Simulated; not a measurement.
## Molecular dynamics of Ta₈HN₈

Input file:

```yaml
crystal:
  lattice:
    - [-3.05, -5.282755, 0.0]
    - [4.575, -2.641377, 0.0]
    - [0.0, 0.0, 4.94]
  atoms:
    - { symbol: Ta, position: [0.49919907, 0.32513232, 0.05569243] }
    - { symbol: Ta, position: [0.43916523, 0.78883037, 0.50582689] }
    - { symbol: "N", position: [0.5680618, 0.42219088, 0.43844361] }
    - { symbol: "N", position: [0.51235321, 0.63141678, 0.86631635] }
    - { symbol: Ta, position: [0.22587918, 0.76525475, 0.02137903] }
    - { symbol: Ta, position: [0.27060351, 0.27972107, 0.49200535] }
    - { symbol: "N", position: [0.1349486, 0.94195949, 0.38005298] }
    - { symbol: "N", position: [0.37363098, 0.04383581, 0.80312474] }
    - { symbol: Ta, position: [0.05445652, 0.25816934, -0.03800416] }
    - { symbol: Ta, position: [-0.02065494, 0.66717868, 0.57044066] }
    - { symbol: "N", position: [0.00038421, 0.39278289, 0.31967317] }
    - { symbol: "N", position: [-0.06624475, 0.60836337, 0.9616996] }
    - { symbol: Ta, position: [0.71869032, 0.88695387, -0.03910587] }
    - { symbol: Ta, position: [0.79403987, 0.1480759, 0.4512881] }
    - { symbol: "N", position: [0.74268316, 0.79598652, 0.34582118] }
    - { symbol: "N", position: [0.74776495, 0.24041129, 0.8276478] }
    - { symbol: H, position: [0.00840428, -0.05363594, 0.81219992] }
basis:
  ecutwfc: 420.0
kpoints:
  mp_grid: { grid: [2, 2, 2] }
hamiltonian:
  xc: pbe
  dispersion: d3bj
scf:
  occupations: { method: fermi_dirac, width: 0.1 }
  lower_state_search: "off"
  max_iter: 88
md:
  timestep: 0.5
  n_steps: 200
  ensemble: nvt_langevin
  temperature: 1200.0
  initial_velocities: maxwell_boltzmann
  seed: 977274
  friction: 0.5
```

Run as:

```bash
$ dft run input.yaml --threads 1 --pin off --max-ram 3072MiB --backend cpu --events-out ev --progress --plain --runs-dir out
```

It starts from a partly relaxed structure (largest force component 1.95 eV/Å).

Output, in part (step lines):

```
md step     0: t =     0.00 fs  T =  1129.4 K  F+E_penalty+E_count = -82553.77341901 eV  E_kin = 2.481792 eV  (9 SCF iters)
[... lines left out ...]
```

The steps, from the saved trajectory:

```tsv
time (fs)	T (K)	potential energy less start (eV)
0.0	1129	0.000
3.0	1168	0.222
6.0	1010	0.496
9.0	1275	0.881
12.0	1589	0.853
15.0	1119	0.999
18.0	1284	1.250
21.0	986	1.035
24.0	1174	0.908
27.0	1029	1.364
30.0	1019	1.257
33.0	1120	1.059
36.0	1387	0.948
39.0	1223	0.991
42.0	1160	1.184
45.0	1513	1.260
48.0	1046	1.177
51.0	1062	1.098
54.0	1524	1.331
57.0	1056	1.340
60.0	1169	1.381
63.0	834	1.616
66.0	849	1.749
69.0	1535	1.855
72.0	989	1.936
75.0	1253	1.898
78.0	1029	1.688
81.0	867	1.689
84.0	1075	1.506
87.0	1393	1.348
90.0	1066	1.378
93.0	1159	1.381
96.0	1221	1.113
99.0	1216	1.230
```

The run went to its last step. A run of 0.1 ps of so small a system gives no equilibrium averages. The friction is so strong that the motion is overdamped, so the time scale means little. Limits of this set-up: coarse k mesh, odd electron count without spin.

Mean squared displacements from the first frame to the last, about the centre of mass: Ta 0.00 Å², N 0.01 Å², H 0.05 Å².

Last frame:

```xyz
17
Lattice="-3.0500 -5.2828 0.0000 4.5750 -2.6414 0.0000 0.0000 0.0000 4.9400" Properties=species:S:1:pos:R:3
Ta -0.056 -3.483 0.247
Ta 2.225 -4.414 2.468
N 0.112 -4.036 2.124
N 1.363 -4.453 4.269
Ta 2.826 -3.184 0.082
Ta 0.515 -2.158 2.495
N 3.896 -3.269 1.934
N -0.939 -2.046 4.116
Ta 0.974 -0.981 -0.222
Ta 3.030 -1.598 2.820
N 1.802 -1.030 1.518
N 3.060 -1.227 4.725
Ta 1.904 -6.096 -0.173
Ta -1.780 -4.651 2.198
N 1.365 -6.012 1.793
N -1.106 -4.643 4.044
H -0.208 0.214 3.816
```

Run time: 16 min on 1 thread of Arm Neoverse V2, on a shared host, peak memory 0.51 GiB.
